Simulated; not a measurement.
# CH₇InO₂SSi: a spread of methods and bases, part 2 of 2

Gaussian basis; the settings change from run to run. The steps go on from the part before.

## Step 6: wB97X-V/ANO-RCC-VTZP

Set apart from the defaults: atoms shaken by 0.15 Å.

File in.yaml:

```yaml
crystal:
  periodic: [false, false, false]
  atoms:
    - {symbol: C, position_ang: [-0.177679, -0.594354, 1.871798]}
    - {symbol: O, position_ang: [0.980501, -0.076867, 1.917737]}
    - {symbol: In, position_ang: [1.439331, 1.005302, 0.170126]}
    - {symbol: S, position_ang: [3.197793, 2.187393, -0.163806]}
    - {symbol: O, position_ang: [0.181711, 0.468665, -1.517198]}
    - {symbol: Si, position_ang: [-1.106649, -0.141604, -1.739619]}
    - {symbol: H, position_ang: [-0.533731, -1.129750, 3.054523]}
    - {symbol: H, position_ang: [-0.430265, -1.934963, 1.243003]}
    - {symbol: H, position_ang: [-1.130401, -0.420482, 2.001567]}
    - {symbol: H, position_ang: [2.829795, 2.454507, -1.852567]}
    - {symbol: H, position_ang: [-2.489943, 0.260796, -0.947676]}
    - {symbol: H, position_ang: [-1.553792, 0.119648, -3.029591]}
    - {symbol: H, position_ang: [-1.057438, -1.549840, -1.462253]}
basis:
  gaussian: {orbitals: ANO-RCC-VTZP}
hamiltonian: {xc: {name: wB97X-V}}
```

Run with:

```bash
dft run in.yaml --threads 2 --pin off --events-out ev --progress --plain --max-ram 32768MiB --backend cuda --devices 0, --max-vram 18GiB
```

The log of the run (excerpt; [...] marks lines left out):

```text
Functional definition: wB97X-V
  name "wB97X-V"
  cite "Mardirossian & Head-Gordon, Phys. Chem. Chem. Phys. 16, 9904 (2014) doi:10.1039/C3CP54374A"
  cite "Becke, J. Chem. Phys. 107, 8554 (1997) doi:10.1063/1.475007"
  cite "Vydrov & Van Voorhis, J. Chem. Phys. 133, 244103 (2010) doi:10.1063/1.3521275"
[...]
      + integral(e_c_pw_opposite_spin*poly(b97_u_opposite, cos0, cos1)) + vv10(b, c)
2445 factors; their error is unknown
566 factors; integrals over basis functions are off by at most 8.6e-6 eV
[...]
mean field -184022.31967915 eV, -6762.6955134006 hartree, gradient 1.5e-5 eV, S^2 0.000000; 0 other end points of the search recorded, 0 dependent functions left out
reference -184022.31967455 eV, -6762.6955132316 hartree; 54, 54 occupied and 270, 270 virtual orbitals, 2445 factors
Total energy: -184022.31967455 eV, -6762.6955132316 hartree
Relativity: scalar
```

Run time: 12 s. Hardware: 1 × H100 (card shared with other runs) with 2 threads of AMD EPYC 7R13, shared host; peak host memory 1.2 GiB.

## Step 7: RPBE/def2-mTZVPP

Options: multiplicity 3, atoms shaken by 0.03 Å.

File in.yaml:

```yaml
crystal:
  periodic: [false, false, false]
  atoms:
    - {symbol: C, position_ang: [-0.332020, -0.875752, 1.974225]}
    - {symbol: O, position_ang: [0.898873, -0.074957, 1.863102]}
    - {symbol: In, position_ang: [1.323883, 0.835969, 0.152412]}
    - {symbol: S, position_ang: [3.218857, 2.186654, -0.193656]}
    - {symbol: O, position_ang: [0.132300, 0.540919, -1.337047]}
    - {symbol: Si, position_ang: [-1.293416, -0.311805, -1.671583]}
    - {symbol: H, position_ang: [-0.305234, -1.261482, 2.942323]}
    - {symbol: H, position_ang: [-0.264454, -1.702559, 1.270930]}
    - {symbol: H, position_ang: [-1.158628, -0.316629, 1.828924]}
    - {symbol: H, position_ang: [2.859997, 2.404989, -1.479296]}
    - {symbol: H, position_ang: [-2.338558, 0.227746, -0.822649]}
    - {symbol: H, position_ang: [-1.686721, 0.018237, -3.131330]}
    - {symbol: H, position_ang: [-1.137680, -1.732424, -1.517660]}
basis:
  gaussian: {orbitals: def2-mTZVPP}
magnetization: {spin_polarized: true, initial_magnetization: 2}
hamiltonian: {xc: {name: RPBE}}
output: {forces: true}
```

Run with:

```bash
dft run in.yaml --threads 2 --pin off --events-out ev --progress --plain --max-ram 32768MiB --backend cpu
```

The log of the run (excerpt; [...] marks lines left out):

```text
Functional definition: RPBE
  name "RPBE"
  cite "Hammer, Hansen & Nørskov, Phys. Rev. B 59, 7413 (1999) doi:10.1103/PhysRevB.59.7413"
  cite "Perdew, Burke & Ernzerhof, Phys. Rev. Lett. 77, 3865 (1996) doi:10.1103/PhysRevLett.77.3865"
[...]
1748 factors; their error is unknown
[...]
mean field -29132.13457519 eV, -1070.5861991680 hartree, gradient 1.3e-5 eV, S^2 2.003582; 8 other end points of the search recorded, 0 dependent functions left out
[...]
reference -29132.13464085 eV, -1070.5862015811 hartree; 41, 39 occupied and 151, 153 virtual orbitals, 1748 factors
Total energy: -29132.13464085 eV, -1070.5862015811 hartree
Atom 0 at    -0.332020    -0.875752     1.974225 Å, force     3.960849    -0.466306    -0.282253 eV/Å
Atom 1 at     0.898873    -0.074957     1.863102 Å, force    -1.441933    -2.056181     2.639676 eV/Å
[...]
Atom 3 at     3.218857     2.186654    -0.193656 Å, force     2.614213     1.847327    -0.327118 eV/Å
Atom 4 at     0.132300     0.540919    -1.337047 Å, force    -2.619260    -1.049134    -2.740161 eV/Å
Atom 5 at    -1.293416    -0.311805    -1.671583 Å, force     1.077785     1.840497    -1.314798 eV/Å
Atom 6 at    -0.305234    -1.261482     2.942323 Å, force    -0.156184    -0.992266     1.995122 eV/Å
Atom 7 at    -0.264454    -1.702559     1.270930 Å, force    -0.094561    -0.432477    -0.453384 eV/Å
Atom 8 at    -1.158628    -0.316629     1.828924 Å, force    -3.131103     2.096094    -0.798819 eV/Å
Atom 9 at     2.859997     2.404989    -1.479296 Å, force     0.026237     0.025718    -0.235835 eV/Å
Atom 10 at    -2.338558     0.227746    -0.822649 Å, force    -0.809095     0.117162     0.571365 eV/Å
Atom 11 at    -1.686721     0.018237    -3.131330 Å, force     0.109335    -0.293226     0.583244 eV/Å
Atom 12 at    -1.137680    -1.732424    -1.517660 Å, force     0.046409    -1.189823     0.152517 eV/Å
Dipole moment:    -0.169705    -0.192531     0.177870 e Å
```

Wall time 60 s (2 threads of AMD EPYC 7R13, shared host); peak memory 0.72 GiB.

Largest force 3.998 eV/Å, dipole 1.50 D, ⟨S²⟩ 2.004.

## Step 8: BLYP/ANO-RCC-VTZP

Set apart from the defaults: a grid of angular degree 47, D4 dispersion.

File in.yaml:

```yaml
crystal:
  periodic: [false, false, false]
  atoms:
    - {symbol: C, position_ang: [-0.266703, -0.860098, 1.977941]}
    - {symbol: O, position_ang: [0.893322, -0.070268, 1.858333]}
    - {symbol: In, position_ang: [1.358435, 0.817495, 0.164558]}
    - {symbol: S, position_ang: [3.242230, 2.168782, -0.200420]}
    - {symbol: O, position_ang: [0.117881, 0.527942, -1.348897]}
    - {symbol: Si, position_ang: [-1.277356, -0.239761, -1.681340]}
    - {symbol: H, position_ang: [-0.293780, -1.265879, 2.994090]}
    - {symbol: H, position_ang: [-0.278423, -1.707688, 1.281020]}
    - {symbol: H, position_ang: [-1.188352, -0.284851, 1.824083]}
    - {symbol: H, position_ang: [2.887499, 2.376359, -1.481240]}
    - {symbol: H, position_ang: [-2.385642, 0.227242, -0.797845]}
    - {symbol: H, position_ang: [-1.658842, 0.025637, -3.094410]}
    - {symbol: H, position_ang: [-1.150279, -1.714902, -1.495861]}
basis:
  gaussian: {orbitals: ANO-RCC-VTZP, final_grid: {core_spheres: 20, valence_spheres: 16, degree: 47}}
hamiltonian: {xc: {name: BLYP}, dispersion: d4}
output: {forces: true}
```

Run with:

```bash
dft run in.yaml --threads 2 --pin off --events-out ev --progress --plain --max-ram 32768MiB --backend cuda --devices 0, --max-vram 18GiB
```

The log of the run (excerpt; [...] marks lines left out):

```text
Functional definition: BLYP
  name "BLYP"
  cite "Becke, Phys. Rev. A 38, 3098 (1988) doi:10.1103/PhysRevA.38.3098"
  cite "Lee, Yang & Parr, Phys. Rev. B 37, 785 (1988) doi:10.1103/PhysRevB.37.785"
[...]
2343 factors; their error is unknown
[...]
mean field -184045.52930771 eV, -6763.5484515178 hartree, gradient 6.7e-5 eV, S^2 0.000000; 0 other end points of the search recorded, 0 dependent functions left out
[...]
reference -184045.52984263 eV, -6763.5484711761 hartree; 54, 54 occupied and 270, 270 virtual orbitals, 2343 factors
Total energy: -184046.19438317 eV, -6763.5728925902 hartree
Relativity: scalar
Atom 0 at    -0.266703    -0.860098     1.977941 Å, force    -0.630072    -0.425308     0.054027 eV/Å
Atom 1 at     0.893322    -0.070268     1.858333 Å, force     0.519208     0.115148     0.630718 eV/Å
[...]
Atom 3 at     3.242230     2.168782    -0.200420 Å, force     0.578515     0.317787     0.168946 eV/Å
Atom 4 at     0.117881     0.527942    -1.348897 Å, force     0.250601     0.280326    -0.381407 eV/Å
Atom 5 at    -1.277356    -0.239761    -1.681340 Å, force    -0.715999    -0.391988    -0.175366 eV/Å
Atom 6 at    -0.293780    -1.265879     2.994090 Å, force     0.008304    -0.049462     0.143099 eV/Å
Atom 7 at    -0.278423    -1.707688     1.281020 Å, force    -0.012365    -0.109357    -0.079569 eV/Å
Atom 8 at    -1.188352    -0.284851     1.824083 Å, force    -0.121975     0.061341    -0.015401 eV/Å
Atom 9 at     2.887499     2.376359    -1.481240 Å, force    -0.067782     0.048562    -0.270040 eV/Å
Atom 10 at    -2.385642     0.227242    -0.797845 Å, force    -0.035772     0.016759     0.028734 eV/Å
Atom 11 at    -1.658842     0.025637    -3.094410 Å, force    -0.005121     0.015164    -0.051935 eV/Å
Atom 12 at    -1.150279    -1.714902    -1.495861 Å, force     0.006242    -0.048772     0.005602 eV/Å
Dipole moment:     0.042663     0.026516     0.008491 e Å
```

Run time: 13 s. Hardware: 1 × H100 (card shared with other runs) with 2 threads of AMD EPYC 7R13, shared host; peak host memory 1.1 GiB.

Largest force 0.835 eV/Å, dipole 0.24 D.

## Step 9: All runs side by side

| level | charge | multiplicity | geometry | functions | energy (eV) | time |
| --- | --- | --- | --- | --- | --- | --- |
| B97/def2-TZVPP | 0 | 3 | scaled | 325 | -29129.706 | 40 s |
| SPW92/ANO-RCC-VTZP | 0 | 1 | shaken | 324 | -183771.783 | 17 s |
| B3LYP5/def2-TZVP | 0 | 1 | scaled | 259 | -29128.786 | 10 s |
| PBEsol/def2-SVPD | 0 | 1 | relaxed | 205 | -29053.548 | 4.1 s |
| wB97X-V/ANO-RCC-VTZP | 0 | 1 | shaken | 324 | -184022.320 | 12 s |
| RPBE/def2-mTZVPP | 0 | 3 | shaken | 192 | -29132.135 | 60 s |
| BLYP/ANO-RCC-VTZP | 0 | 1 | relaxed | 324 | -184046.194 | 13 s |

## Step 10: Summary of results

The summary covers parts 1 to 2.

| quantity | value |
| --- | --- |
| runs | 7 |
| quickest | PBEsol/def2-SVPD, 4.1 s |
| slowest | RPBE/def2-mTZVPP, 60 s |
| spread of total energies, same state and geometry | 154992.6 eV |

**Reading.** Run time spans a factor of 15, from PBEsol/def2-SVPD to RPBE/def2-mTZVPP. The jobs differ in tasks and options as well as level. The totals spread over 154993 eV; they can't be compared across methods or bases. Some of these runs are scalar-relativistic and others not, which shifts the totals of all-electron atoms past neon by several eV an atom and more; core potentials, where a basis has them, take the core out of the total altogether. At the PBE0-D4/def2-TZVP geometry and in the same state, the sound runs without point charges leave forces up to 0.83 eV/Å (BLYP/ANO-RCC-VTZP), against 3.1 eV/Å where the atoms were moved.
